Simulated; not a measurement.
# BHBr (quartet): wB97M-V, HSE06, B2PLYP, RPA-PBE over vertical spin and charge gaps and displaced geometries, cc-pVDZ

How well do these functionals follow the top wave-function level for BHBr (quartet) over vertical spin and charge gaps and displaced geometries?

Program: an electronic-structure code, Gaussian basis. Level of theory: cc-pVDZ, all electrons in the functionals, frozen cores in the correlation of double hybrids and RPA. These are calculated values, not measurements.

Plan: wB97M-V, HSE06, B2PLYP, RPA-PBE, at charge 0, quartet; charge 0, doublet; charge 0, sextet; charge 1, triplet; charge 1, quintet; displaced geometry v1; displaced geometry v2 (not every functional at every point).

35 further runs of the same task are left out: 6 for a known fault of the program, 12 that didn't finish, 17 set aside as unsound or not needed. Runs told in other sessions of the task aren't counted.

### Step 1. What is computed

The geometry is a PBE0/def2-TZVP stationary point (not a proven minimum). No spin-orbit coupling is included. The filled d shell of Br may be among the frozen orbitals whatever the setting's name suggests.

3 atoms, charge 0, spin multiplicity 4.

Atoms are counted from 1 here; the program's logs count them from 0.

Bond lengths: B1–Br2 1.977 Å, B1–H3 1.279 Å. Angles: Br2–B1–H3 79.0°.

No dispersion term is added; wB97M-V holds VV10 nonlocal correlation. HSE06 is the plane-wave form.

The geometry shown and the zero of energy belong to the point charge 0, quartet. The yardstick, UCCSDT(Q), and other wave-function levels (R restricted, U unrestricted, valence and pair active spaces) come from earlier runs.

### Step 2. wB97M-V, charge 0, quartet

in.yaml reads:

```yaml
crystal:
  periodic: [false, false, false]
  atoms:
    - {symbol: B, position_ang: [0.000000, -0.188124, 1.715115]}
    - {symbol: Br, position_ang: [0.000000, 0.011759, -0.252218]}
    - {symbol: H, position_ang: [0.000000, 1.085637, 1.598465]}
basis:
  gaussian: {orbitals: cc-pVDZ}
magnetization: {spin_polarized: true, initial_magnetization: 3}
hamiltonian: {xc: {name: wB97M-V}}
output: {orbitals: {seedname: orbitals}}
```

Started as:

```bash
> dft run in.yaml --threads 1 --pin off --events-out ev --progress --plain --max-ram 2393MiB
```

The log of the run, cut to the lines that bear on the results:

```text
Functional definition: wB97M-V
  name "wB97M-V"
  cite "Mardirossian & Head-Gordon, J. Chem. Phys. 144, 214110 (2016) doi:10.1063/1.4952647"
  cite "Becke, J. Chem. Phys. 107, 8554 (1997) doi:10.1063/1.475007"
  cite "Vydrov & Van Voorhis, J. Chem. Phys. 133, 244103 (2010) doi:10.1063/1.3521275"
  # Of w^i u^j: cxij and so on, Table III.
[...]
  gx(w, u) = 1 - cx + cx01*u + cx10*w
  gss(w, u) = css00 + css04*u^4 + css10*w + css20*w^2 + css43*w^4*u^3
  gos(w, u) = cos00 + cos10*w + (cos20 + cos21*u)*w^2 + (cos60 + cos61*u)*w^6
[...]
      + integral(e_c_pw_mod_opposite_spin*gos(b97_w_opposite, b97_u_opposite)) + vv10(b, c)
492 factors; integrals over basis functions are off by at most 9.5e-4 eV
116 factors; integrals over basis functions are off by at most 1.2e-5 eV
[...]
mean field -70727.40774819 eV, -2599.1842939872 hartree, gradient 8.7e-5 eV, S^2 3.754351; 1 other end points of the search recorded, 0 dependent functions left out
reference -70727.40777526 eV, -2599.1842949819 hartree; 22, 19 occupied and 24, 27 virtual orbitals, 492 factors
Total energy: -70727.40777526 eV, -2599.1842949819 hartree
```

Wall time 4.1 s (1 thread of INTEL XEON PLATINUM 8581C at 2.10GHz, shared host).

From the report: ⟨S²⟩ of the determinant 3.754 (pure quartet: 3.75).

### Step 3. wB97M-V, charge 0, doublet

in.yaml, as its differences from that of step 2:

```diff
@@ -8,3 +8,3 @@
   gaussian: {orbitals: cc-pVDZ}
-magnetization: {spin_polarized: true, initial_magnetization: 3}
+magnetization: {spin_polarized: true, initial_magnetization: 1}
 hamiltonian: {xc: {name: wB97M-V}}
```

Same command.

The log of the run, cut to the lines that bear on the results:

```text
Functional definition: wB97M-V
  name "wB97M-V"
  cite "Mardirossian & Head-Gordon, J. Chem. Phys. 144, 214110 (2016) doi:10.1063/1.4952647"
  cite "Becke, J. Chem. Phys. 107, 8554 (1997) doi:10.1063/1.475007"
  cite "Vydrov & Van Voorhis, J. Chem. Phys. 133, 244103 (2010) doi:10.1063/1.3521275"
  # Of w^i u^j: cxij and so on, Table III.
[...]
  gx(w, u) = 1 - cx + cx01*u + cx10*w
  gss(w, u) = css00 + css04*u^4 + css10*w + css20*w^2 + css43*w^4*u^3
  gos(w, u) = cos00 + cos10*w + (cos20 + cos21*u)*w^2 + (cos60 + cos61*u)*w^6
[...]
      + integral(e_c_pw_mod_opposite_spin*gos(b97_w_opposite, b97_u_opposite)) + vv10(b, c)
492 factors; integrals over basis functions are off by at most 9.5e-4 eV
116 factors; integrals over basis functions are off by at most 1.2e-5 eV
[...]
mean field -70730.78180426 eV, -2599.3082882605 hartree, gradient 7.5e-5 eV, S^2 0.753859; 0 other end points of the search recorded, 0 dependent functions left out
reference -70730.78183221 eV, -2599.3082892877 hartree; 21, 20 occupied and 25, 26 virtual orbitals, 492 factors
Total energy: -70730.78183221 eV, -2599.3082892877 hartree
```

Run time: 4.1 s. Hardware: 1 thread of INTEL XEON PLATINUM 8581C at 2.10GHz, shared host.

From the report: ⟨S²⟩ of the determinant 0.754 (pure doublet: 0.75).

From charge 0, quartet: -3.374 eV.

### Step 4. wB97M-V, charge 0, sextet

in.yaml, as its differences from that of step 3:

```diff
@@ -8,3 +8,3 @@
   gaussian: {orbitals: cc-pVDZ}
-magnetization: {spin_polarized: true, initial_magnetization: 1}
+magnetization: {spin_polarized: true, initial_magnetization: 5}
 hamiltonian: {xc: {name: wB97M-V}}
```

The command is unchanged.

The log of the run, cut to the lines that bear on the results:

```text
Functional definition: wB97M-V
  name "wB97M-V"
  cite "Mardirossian & Head-Gordon, J. Chem. Phys. 144, 214110 (2016) doi:10.1063/1.4952647"
  cite "Becke, J. Chem. Phys. 107, 8554 (1997) doi:10.1063/1.475007"
  cite "Vydrov & Van Voorhis, J. Chem. Phys. 133, 244103 (2010) doi:10.1063/1.3521275"
  # Of w^i u^j: cxij and so on, Table III.
[...]
  gx(w, u) = 1 - cx + cx01*u + cx10*w
  gss(w, u) = css00 + css04*u^4 + css10*w + css20*w^2 + css43*w^4*u^3
  gos(w, u) = cos00 + cos10*w + (cos20 + cos21*u)*w^2 + (cos60 + cos61*u)*w^6
[...]
      + integral(e_c_pw_mod_opposite_spin*gos(b97_w_opposite, b97_u_opposite)) + vv10(b, c)
492 factors; integrals over basis functions are off by at most 9.5e-4 eV
116 factors; integrals over basis functions are off by at most 1.2e-5 eV
[...]
mean field -70718.95966005 eV, -2598.8738324742 hartree, gradient 2.0e-5 eV, S^2 8.753172; 1 other end points of the search recorded, 0 dependent functions left out
reference -70718.95968657 eV, -2598.8738334491 hartree; 23, 18 occupied and 23, 28 virtual orbitals, 492 factors
Total energy: -70718.95968657 eV, -2598.8738334491 hartree
```

Wall time 6.5 s (1 thread of INTEL XEON PLATINUM 8581C at 2.10GHz, shared host).

From the report: ⟨S²⟩ of the determinant 8.753 (pure sextet: 8.75).

From charge 0, quartet: +8.448 eV.

### Step 5. wB97M-V, charge 1, triplet

in.yaml, as its differences from that of step 4:

```diff
@@ -8,4 +8,5 @@
   gaussian: {orbitals: cc-pVDZ}
-magnetization: {spin_polarized: true, initial_magnetization: 5}
+total_charge: 1
+magnetization: {spin_polarized: true, initial_magnetization: 2}
 hamiltonian: {xc: {name: wB97M-V}}
-output: {orbitals: {seedname: orbitals}}
+output: {forces: true, orbitals: {seedname: orbitals}}
```

Launched as before.

The log of the run, cut to the lines that bear on the results:

```text
Functional definition: wB97M-V
  name "wB97M-V"
  cite "Mardirossian & Head-Gordon, J. Chem. Phys. 144, 214110 (2016) doi:10.1063/1.4952647"
  cite "Becke, J. Chem. Phys. 107, 8554 (1997) doi:10.1063/1.475007"
  cite "Vydrov & Van Voorhis, J. Chem. Phys. 133, 244103 (2010) doi:10.1063/1.3521275"
  # Of w^i u^j: cxij and so on, Table III.
[...]
  gx(w, u) = 1 - cx + cx01*u + cx10*w
  gss(w, u) = css00 + css04*u^4 + css10*w + css20*w^2 + css43*w^4*u^3
  gos(w, u) = cos00 + cos10*w + (cos20 + cos21*u)*w^2 + (cos60 + cos61*u)*w^6
[...]
      + integral(e_c_pw_mod_opposite_spin*gos(b97_w_opposite, b97_u_opposite)) + vv10(b, c)
492 factors; integrals over basis functions are off by at most 9.5e-4 eV
116 factors; integrals over basis functions are off by at most 1.2e-5 eV
[...]
mean field -70720.27015736 eV, -2598.9219923621 hartree, gradient 6.6e-5 eV, S^2 2.003987; 1 other end points of the search recorded, 0 dependent functions left out
[...]
reference -70720.27018560 eV, -2598.9219933998 hartree; 21, 19 occupied and 25, 27 virtual orbitals, 492 factors
Total energy: -70720.27018560 eV, -2598.9219933998 hartree
Atom 0 at     0.000000    -0.188124     1.715115 Å, force     0.000000     0.817022    -1.405630 eV/Å
Atom 1 at     0.000000     0.011759    -0.252218 Å, force     0.000000    -0.525382     0.673107 eV/Å
Atom 2 at     0.000000     1.085637     1.598465 Å, force    -0.000000    -0.291640     0.732523 eV/Å
Dipole moment:     0.000000     0.030407     0.655159 e Å
```

Wall time 4.7 s (1 thread of INTEL XEON PLATINUM 8581C at 2.10GHz, shared host).

From the report: ⟨S²⟩ of the determinant 2.004 (pure triplet: 2.00).

From charge 0, quartet: +7.138 eV.

### Step 6. wB97M-V, charge 1, quintet

in.yaml, as its differences from that of step 5:

```diff
@@ -9,3 +9,3 @@
 total_charge: 1
-magnetization: {spin_polarized: true, initial_magnetization: 2}
+magnetization: {spin_polarized: true, initial_magnetization: 4}
 hamiltonian: {xc: {name: wB97M-V}}
```

Launched as before.

The log of the run, cut to the lines that bear on the results:

```text
Functional definition: wB97M-V
  name "wB97M-V"
  cite "Mardirossian & Head-Gordon, J. Chem. Phys. 144, 214110 (2016) doi:10.1063/1.4952647"
  cite "Becke, J. Chem. Phys. 107, 8554 (1997) doi:10.1063/1.475007"
  cite "Vydrov & Van Voorhis, J. Chem. Phys. 133, 244103 (2010) doi:10.1063/1.3521275"
  # Of w^i u^j: cxij and so on, Table III.
[...]
  gx(w, u) = 1 - cx + cx01*u + cx10*w
  gss(w, u) = css00 + css04*u^4 + css10*w + css20*w^2 + css43*w^4*u^3
  gos(w, u) = cos00 + cos10*w + (cos20 + cos21*u)*w^2 + (cos60 + cos61*u)*w^6
[...]
      + integral(e_c_pw_mod_opposite_spin*gos(b97_w_opposite, b97_u_opposite)) + vv10(b, c)
492 factors; integrals over basis functions are off by at most 9.5e-4 eV
116 factors; integrals over basis functions are off by at most 1.2e-5 eV
[...]
mean field -70715.27978078 eV, -2598.7385994054 hartree, gradient 1.2e-5 eV, S^2 6.003746; 1 other end points of the search recorded, 0 dependent functions left out
[...]
reference -70715.27980817 eV, -2598.7386004120 hartree; 22, 18 occupied and 24, 28 virtual orbitals, 492 factors
Total energy: -70715.27980817 eV, -2598.7386004120 hartree
Atom 0 at     0.000000    -0.188124     1.715115 Å, force     0.000000    -1.182114     1.847805 eV/Å
Atom 1 at     0.000000     0.011759    -0.252218 Å, force    -0.000000     0.215345    -1.692214 eV/Å
Atom 2 at     0.000000     1.085637     1.598465 Å, force    -0.000000     0.966769    -0.155590 eV/Å
Dipole moment:     0.000000     0.213420     0.099644 e Å
```

It took 5.5 s on 1 thread of INTEL XEON PLATINUM 8581C at 2.10GHz, shared host.

From the report: ⟨S²⟩ of the determinant 6.004 (pure quintet: 6.00).

From charge 0, quartet: +12.128 eV.

### Step 7. wB97M-V, displaced geometry v1

in.yaml reads:

```yaml
crystal:
  periodic: [false, false, false]
  atoms:
    - {symbol: B, position_ang: [0.000208, -0.174536, 1.725421]}
    - {symbol: Br, position_ang: [-0.000625, 0.009204, -0.253065]}
    - {symbol: H, position_ang: [0.047339, 1.142392, 1.555005]}
basis:
  gaussian: {orbitals: cc-pVDZ}
magnetization: {spin_polarized: true, initial_magnetization: 3}
hamiltonian: {xc: {name: wB97M-V}}
output: {orbitals: {seedname: orbitals}}
```

Same command.

The log of the run, cut to the lines that bear on the results:

```text
Functional definition: wB97M-V
  name "wB97M-V"
  cite "Mardirossian & Head-Gordon, J. Chem. Phys. 144, 214110 (2016) doi:10.1063/1.4952647"
  cite "Becke, J. Chem. Phys. 107, 8554 (1997) doi:10.1063/1.475007"
  cite "Vydrov & Van Voorhis, J. Chem. Phys. 133, 244103 (2010) doi:10.1063/1.3521275"
  # Of w^i u^j: cxij and so on, Table III.
[...]
  gx(w, u) = 1 - cx + cx01*u + cx10*w
  gss(w, u) = css00 + css04*u^4 + css10*w + css20*w^2 + css43*w^4*u^3
  gos(w, u) = cos00 + cos10*w + (cos20 + cos21*u)*w^2 + (cos60 + cos61*u)*w^6
[...]
      + integral(e_c_pw_mod_opposite_spin*gos(b97_w_opposite, b97_u_opposite)) + vv10(b, c)
492 factors; integrals over basis functions are off by at most 9.7e-4 eV
116 factors; integrals over basis functions are off by at most 1.1e-5 eV
[...]
mean field -70727.39600313 eV, -2599.1838623641 hartree, gradient 8.8e-5 eV, S^2 3.754220; 1 other end points of the search recorded, 0 dependent functions left out
reference -70727.39603027 eV, -2599.1838633617 hartree; 22, 19 occupied and 24, 27 virtual orbitals, 492 factors
Total energy: -70727.39603027 eV, -2599.1838633617 hartree
```

Run time: 4.1 s. Hardware: 1 thread of INTEL XEON PLATINUM 8581C at 2.10GHz, shared host.

From the report: ⟨S²⟩ of the determinant 3.754 (pure quartet: 3.75).

From charge 0, quartet: +0.012 eV.

### Step 8. wB97M-V, displaced geometry v2

in.yaml reads:

```yaml
crystal:
  periodic: [false, false, false]
  atoms:
    - {symbol: B, position_ang: [0.144599, -0.195155, 1.704977]}
    - {symbol: Br, position_ang: [-0.020275, 0.013102, -0.250762]}
    - {symbol: H, position_ang: [0.056345, 1.054556, 1.591741]}
basis:
  gaussian: {orbitals: cc-pVDZ}
magnetization: {spin_polarized: true, initial_magnetization: 3}
hamiltonian: {xc: {name: wB97M-V}}
output: {orbitals: {seedname: orbitals}}
```

The command is unchanged.

The log of the run, cut to the lines that bear on the results:

```text
Functional definition: wB97M-V
  name "wB97M-V"
  cite "Mardirossian & Head-Gordon, J. Chem. Phys. 144, 214110 (2016) doi:10.1063/1.4952647"
  cite "Becke, J. Chem. Phys. 107, 8554 (1997) doi:10.1063/1.475007"
  cite "Vydrov & Van Voorhis, J. Chem. Phys. 133, 244103 (2010) doi:10.1063/1.3521275"
  # Of w^i u^j: cxij and so on, Table III.
[...]
  gx(w, u) = 1 - cx + cx01*u + cx10*w
  gss(w, u) = css00 + css04*u^4 + css10*w + css20*w^2 + css43*w^4*u^3
  gos(w, u) = cos00 + cos10*w + (cos20 + cos21*u)*w^2 + (cos60 + cos61*u)*w^6
[...]
      + integral(e_c_pw_mod_opposite_spin*gos(b97_w_opposite, b97_u_opposite)) + vv10(b, c)
492 factors; integrals over basis functions are off by at most 9.4e-4 eV
116 factors; integrals over basis functions are off by at most 1.2e-5 eV
[...]
mean field -70727.40101330 eV, -2599.1840464844 hartree, gradient 8.5e-5 eV, S^2 3.754381; 1 other end points of the search recorded, 0 dependent functions left out
reference -70727.40104033 eV, -2599.1840474777 hartree; 22, 19 occupied and 24, 27 virtual orbitals, 492 factors
Total energy: -70727.40104033 eV, -2599.1840474777 hartree
```

It took 4.1 s on 1 thread of INTEL XEON PLATINUM 8581C at 2.10GHz, shared host.

From the report: ⟨S²⟩ of the determinant 3.754 (pure quartet: 3.75).

From charge 0, quartet: +0.007 eV.

### Step 9. HSE06, charge 0, quartet

in.yaml reads:

```yaml
crystal:
  periodic: [false, false, false]
  atoms:
    - {symbol: B, position_ang: [0.000000, -0.188124, 1.715115]}
    - {symbol: Br, position_ang: [0.000000, 0.011759, -0.252218]}
    - {symbol: H, position_ang: [0.000000, 1.085637, 1.598465]}
basis:
  gaussian: {orbitals: cc-pVDZ}
magnetization: {spin_polarized: true, initial_magnetization: 3}
hamiltonian: {xc: {name: HSE06}}
```

Launched as before.

The log of the run, cut to the lines that bear on the results:

```text
Functional definition: HSE06
  name "HSE06"
  cite "Heyd, Scuseria & Ernzerhof, J. Chem. Phys. 118, 8207 (2003) doi:10.1063/1.1564060"
  cite "Krukau, Vydrov, Izmaylov & Scuseria, J. Chem. Phys. 125, 224106 (2006) doi:10.1063/1.2404663"
  cite "Heyd & Scuseria, J. Chem. Phys. 120, 7274 (2004) doi:10.1063/1.1668634"
  cite "Ernzerhof & Perdew, J. Chem. Phys. 109, 3313 (1998) doi:10.1063/1.476928"
  cite "Perdew, Burke & Ernzerhof, Phys. Rev. Lett. 77, 3865 (1996) doi:10.1103/PhysRevLett.77.3865"
  parent pbe
[...]
  # The whole range is PBE's own exchange, as in plane waves. The composition of these papers is wPBEh.
[...]
492 factors; integrals over basis functions are off by at most 9.5e-4 eV
38 factors; integrals over basis functions are off by at most 9.9e-7 eV
[...]
mean field -70723.14719963 eV, -2599.0277217154 hartree, gradient 3.7e-6 eV, S^2 3.755090; 0 other end points of the search recorded, 0 dependent functions left out
reference -70723.14722634 eV, -2599.0277226970 hartree; 22, 19 occupied and 24, 27 virtual orbitals, 492 factors
Total energy: -70723.14722634 eV, -2599.0277226970 hartree
```

Wall time 1.2 s (1 thread of INTEL XEON PLATINUM 8581C at 2.10GHz, shared host).

From the report: ⟨S²⟩ of the determinant 3.755 (pure quartet: 3.75).

### Step 10. HSE06, charge 1, triplet

in.yaml, as its differences from that of step 9:

```diff
@@ -8,3 +8,4 @@
   gaussian: {orbitals: cc-pVDZ}
-magnetization: {spin_polarized: true, initial_magnetization: 3}
+total_charge: 1
+magnetization: {spin_polarized: true, initial_magnetization: 2}
 hamiltonian: {xc: {name: HSE06}}
```

The command is unchanged.

The log of the run, cut to the lines that bear on the results:

```text
Functional definition: HSE06
  name "HSE06"
  cite "Heyd, Scuseria & Ernzerhof, J. Chem. Phys. 118, 8207 (2003) doi:10.1063/1.1564060"
  cite "Krukau, Vydrov, Izmaylov & Scuseria, J. Chem. Phys. 125, 224106 (2006) doi:10.1063/1.2404663"
  cite "Heyd & Scuseria, J. Chem. Phys. 120, 7274 (2004) doi:10.1063/1.1668634"
  cite "Ernzerhof & Perdew, J. Chem. Phys. 109, 3313 (1998) doi:10.1063/1.476928"
  cite "Perdew, Burke & Ernzerhof, Phys. Rev. Lett. 77, 3865 (1996) doi:10.1103/PhysRevLett.77.3865"
  parent pbe
[...]
  # The whole range is PBE's own exchange, as in plane waves. The composition of these papers is wPBEh.
[...]
492 factors; integrals over basis functions are off by at most 9.5e-4 eV
38 factors; integrals over basis functions are off by at most 9.9e-7 eV
[...]
mean field -70715.75098787 eV, -2598.7559159467 hartree, gradient 4.3e-5 eV, S^2 2.005575; 1 other end points of the search recorded, 0 dependent functions left out
reference -70715.75101372 eV, -2598.7559168965 hartree; 21, 19 occupied and 25, 27 virtual orbitals, 492 factors
Total energy: -70715.75101372 eV, -2598.7559168965 hartree
```

It took 1.3 s on 1 thread of INTEL XEON PLATINUM 8581C at 2.10GHz, shared host.

From the report: ⟨S²⟩ of the determinant 2.006 (pure triplet: 2.00).

From charge 0, quartet: +7.396 eV.

### Step 11. HSE06, displaced geometry v2

in.yaml reads:

```yaml
crystal:
  periodic: [false, false, false]
  atoms:
    - {symbol: B, position_ang: [0.144599, -0.195155, 1.704977]}
    - {symbol: Br, position_ang: [-0.020275, 0.013102, -0.250762]}
    - {symbol: H, position_ang: [0.056345, 1.054556, 1.591741]}
basis:
  gaussian: {orbitals: cc-pVDZ}
magnetization: {spin_polarized: true, initial_magnetization: 3}
hamiltonian: {xc: {name: HSE06}}
```

Launched as before.

The log of the run, cut to the lines that bear on the results:

```text
Functional definition: HSE06
  name "HSE06"
  cite "Heyd, Scuseria & Ernzerhof, J. Chem. Phys. 118, 8207 (2003) doi:10.1063/1.1564060"
  cite "Krukau, Vydrov, Izmaylov & Scuseria, J. Chem. Phys. 125, 224106 (2006) doi:10.1063/1.2404663"
  cite "Heyd & Scuseria, J. Chem. Phys. 120, 7274 (2004) doi:10.1063/1.1668634"
  cite "Ernzerhof & Perdew, J. Chem. Phys. 109, 3313 (1998) doi:10.1063/1.476928"
  cite "Perdew, Burke & Ernzerhof, Phys. Rev. Lett. 77, 3865 (1996) doi:10.1103/PhysRevLett.77.3865"
  parent pbe
[...]
  # The whole range is PBE's own exchange, as in plane waves. The composition of these papers is wPBEh.
[...]
492 factors; integrals over basis functions are off by at most 9.4e-4 eV
38 factors; integrals over basis functions are off by at most 9.5e-7 eV
[...]
mean field -70723.13823712 eV, -2599.0273923492 hartree, gradient 3.6e-6 eV, S^2 3.755163; 0 other end points of the search recorded, 0 dependent functions left out
reference -70723.13826387 eV, -2599.0273933322 hartree; 22, 19 occupied and 24, 27 virtual orbitals, 492 factors
Total energy: -70723.13826387 eV, -2599.0273933322 hartree
```

Wall time 1.4 s (1 thread of INTEL XEON PLATINUM 8581C at 2.10GHz, shared host).

From the report: ⟨S²⟩ of the determinant 3.755 (pure quartet: 3.75).

From charge 0, quartet: +0.009 eV.

### Step 12. B2PLYP, charge 0, quartet

in.yaml reads:

```yaml
crystal:
  periodic: [false, false, false]
  atoms:
    - {symbol: B, position_ang: [0.000000, -0.188124, 1.715115]}
    - {symbol: Br, position_ang: [0.000000, 0.011759, -0.252218]}
    - {symbol: H, position_ang: [0.000000, 1.085637, 1.598465]}
basis:
  gaussian: {orbitals: cc-pVDZ}
magnetization: {spin_polarized: true, initial_magnetization: 3}
hamiltonian: {xc: {name: B2PLYP}}
correlation: {electrons: outside_noble_gas}
```

The command is unchanged.

The log of the run, cut to the lines that bear on the results:

```text
Functional definition: B2PLYP
  name "B2PLYP"
  cite "Grimme, J. Chem. Phys. 124, 034108 (2006) doi:10.1063/1.2148954"
  cite "Becke, Phys. Rev. A 38, 3098 (1988) doi:10.1103/PhysRevA.38.3098"
  cite "Lee, Yang & Parr, Phys. Rev. B 37, 785 (1988) doi:10.1103/PhysRevB.37.785"
[...]
492 factors; integrals over basis functions are off by at most 9.5e-4 eV
[...]
mean field -70717.77430623 eV, -2598.8302715249 hartree, gradient 2.5e-6 eV, S^2 3.757795; 2 other end points of the search recorded, 0 dependent functions left out
15 core orbitals not correlated: weight in the atoms' cores, before any rotation towards them, 1.000 or more for the frozen orbitals, at most 0.000 for the correlated occupied ones
reference -70717.77442048 eV, -2598.8302757235 hartree; 7, 4 occupied and 24, 27 virtual orbitals, 492 factors
second order -5.59749358 eV of doubles, -0.00000000 eV of singles
Total energy: -70719.28574375 eV, -2598.8858158291 hartree
```

It took 1.4 s on 1 thread of INTEL XEON PLATINUM 8581C at 2.10GHz, shared host.

From the report: ⟨S²⟩ of the determinant 3.758 (pure quartet: 3.75).

(Continued in part 2 of 2.)

Hardware for the timed runs behind this: one thread of Intel Xeon Platinum 8581C. The machines were shared, and the program was a development build.
